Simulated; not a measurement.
## Molecular dynamics of Li3Pb

The input (input.yaml):

```yaml
accuracy: low
crystal:
  lattice:
    - [6.687, 0.0, 0.0]
    - [0.0, 6.687, 0.0]
    - [0.0, 0.0, 6.687]
  atoms:
    - { symbol: Li, position: [0.5, 0.5, 0.5] }
    - { symbol: Li, position: [0.25, 0.25, 0.25] }
    - { symbol: Li, position: [0.75, 0.75, 0.75] }
    - { symbol: Pb, position: [0.0, 0.0, 0.0] }
    - { symbol: Li, position: [0.0, 0.0, 0.5] }
    - { symbol: Li, position: [0.75, 0.75, 0.25] }
    - { symbol: Li, position: [0.25, 0.25, 0.75] }
    - { symbol: Pb, position: [0.5, 0.5, 0.0] }
    - { symbol: Li, position: [0.0, 0.5, 0.0] }
    - { symbol: Li, position: [0.75, 0.25, 0.75] }
    - { symbol: Li, position: [0.25, 0.75, 0.25] }
    - { symbol: Pb, position: [0.5, 0.0, 0.5] }
    - { symbol: Li, position: [0.5, 0.0, 0.0] }
    - { symbol: Li, position: [0.25, 0.75, 0.75] }
    - { symbol: Li, position: [0.75, 0.25, 0.25] }
    - { symbol: Pb, position: [0.0, 0.5, 0.5] }
basis:
  ecutwfc: 420.0
kpoints:
  mp_grid: { grid: [2, 2, 2] }
hamiltonian:
  xc: pbe
scf:
  occupations: { method: fermi_dirac, width: 0.11 }
  lower_state_search: "off"
md:
  timestep: 1
  n_steps: 350
  ensemble: nvt_langevin
  temperature: 300.0
  initial_velocities: maxwell_boltzmann
  seed: 333188
  friction: 0.02
  temperature_schedule: [{ n_steps: 350, end_temperature: 1300.0 }]
```

Launched with:

```bash
$ dft run input.yaml --threads 1 --pin off --max-ram 3072MiB --backend cpu --events-out ev --progress --plain --runs-dir out
```

It starts from a structure without forces on its atoms.

Output, in part (step lines):

```
md step     0: t =     0.00 fs  T =   281.2 K (target 300.0 K)  F+E_penalty+E_count = -50087.16732365 eV  E_kin = 0.581670 eV  (7 SCF iters)
md step     1: t =     1.00 fs  T =   292.5 K (target 301.4 K)  F+E_penalty+E_count = -50087.16606236 eV  E_kin = 0.604981 eV  (7 SCF iters)
md step     2: t =     2.00 fs  T =   273.6 K (target 304.3 K)  F+E_penalty+E_count = -50087.16235817 eV  E_kin = 0.565930 eV  (7 SCF iters)
md step     3: t =     3.00 fs  T =   309.1 K (target 307.1 K)  F+E_penalty+E_count = -50087.15625227 eV  E_kin = 0.639208 eV  (7 SCF iters)
md step     4: t =     4.00 fs  T =   310.1 K (target 310.0 K)  F+E_penalty+E_count = -50087.14762453 eV  E_kin = 0.641394 eV  (7 SCF iters)
md step     5: t =     5.00 fs  T =   307.2 K (target 312.9 K)  F+E_penalty+E_count = -50087.13684689 eV  E_kin = 0.635345 eV  (5 SCF iters)
md step     6: t =     6.00 fs  T =   317.5 K (target 315.7 K)  F+E_penalty+E_count = -50087.12390291 eV  E_kin = 0.656646 eV  (5 SCF iters)
md step     7: t =     7.00 fs  T =   320.0 K (target 318.6 K)  F+E_penalty+E_count = -50087.10869275 eV  E_kin = 0.661723 eV  (5 SCF iters)
[... lines left out ...]
md step   350: t =   350.00 fs  T =   826.5 K (target 1298.6 K)  F+E_penalty+E_count = -50085.58994496 eV  E_kin = 1.709255 eV  (7 SCF iters)
```

The steps, from the saved trajectory:

| time (fs) | T (K) | potential energy less start (eV) |
| --- | --- | --- |
| 0.0 | 281 | 0.000 |
| 11.0 | 265 | 0.129 |
| 22.0 | 198 | 0.320 |
| 33.0 | 210 | 0.425 |
| 44.0 | 283 | 0.487 |
| 55.0 | 376 | 0.541 |
| 66.0 | 367 | 0.551 |
| 77.0 | 339 | 0.578 |
| 88.0 | 303 | 0.604 |
| 99.0 | 462 | 0.650 |
| 110.0 | 568 | 0.608 |
| 121.0 | 525 | 0.843 |
| 132.0 | 301 | 1.195 |
| 143.0 | 581 | 1.080 |
| 154.0 | 846 | 0.909 |
| 165.0 | 665 | 1.018 |
| 176.0 | 619 | 1.065 |
| 187.0 | 752 | 1.034 |
| 198.0 | 812 | 0.960 |
| 209.0 | 759 | 1.049 |
| 220.0 | 864 | 1.266 |
| 231.0 | 901 | 1.442 |
| 242.0 | 682 | 1.652 |
| 253.0 | 816 | 1.797 |
| 264.0 | 750 | 1.800 |
| 275.0 | 974 | 1.684 |
| 286.0 | 836 | 1.541 |
| 297.0 | 1127 | 1.178 |
| 308.0 | 1135 | 1.094 |
| 319.0 | 857 | 1.535 |
| 330.0 | 862 | 1.769 |
| 341.0 | 661 | 1.972 |

The run went to its last step. The schedule's set-point averaged 1050 K over the second half and the system 837 K, so it lags behind the ramp. A run of 0.35 ps of so small a system gives no equilibrium averages. Limits of this set-up: coarse k mesh, low accuracy level.

Mean squared displacements from the first frame to the last, about the centre of mass: Li 0.14 Å², Pb 0.07 Å².

Last frame:

```xyz
16
Lattice="6.6870 0.0000 0.0000 0.0000 6.6870 0.0000 0.0000 0.0000 6.6870" Properties=species:S:1:pos:R:3
Li 3.133 3.279 3.408
Li 1.452 1.643 1.558
Li 5.148 5.107 4.786
Pb -0.282 -0.209 0.085
Li -0.278 0.167 3.557
Li 4.976 4.928 1.922
Li 1.113 1.328 4.949
Pb 2.942 3.359 -0.202
Li 0.034 3.266 0.004
Li 4.734 1.672 5.103
Li 1.715 5.364 2.002
Pb 3.225 -0.055 3.681
Li 3.278 -0.286 0.625
Li 1.538 5.363 5.047
Li 4.727 1.801 1.801
Pb 0.015 3.217 3.361
```

Run time: 31 min on 1 thread of Arm Neoverse V1, with other jobs on the host, peak memory 0.66 GiB.
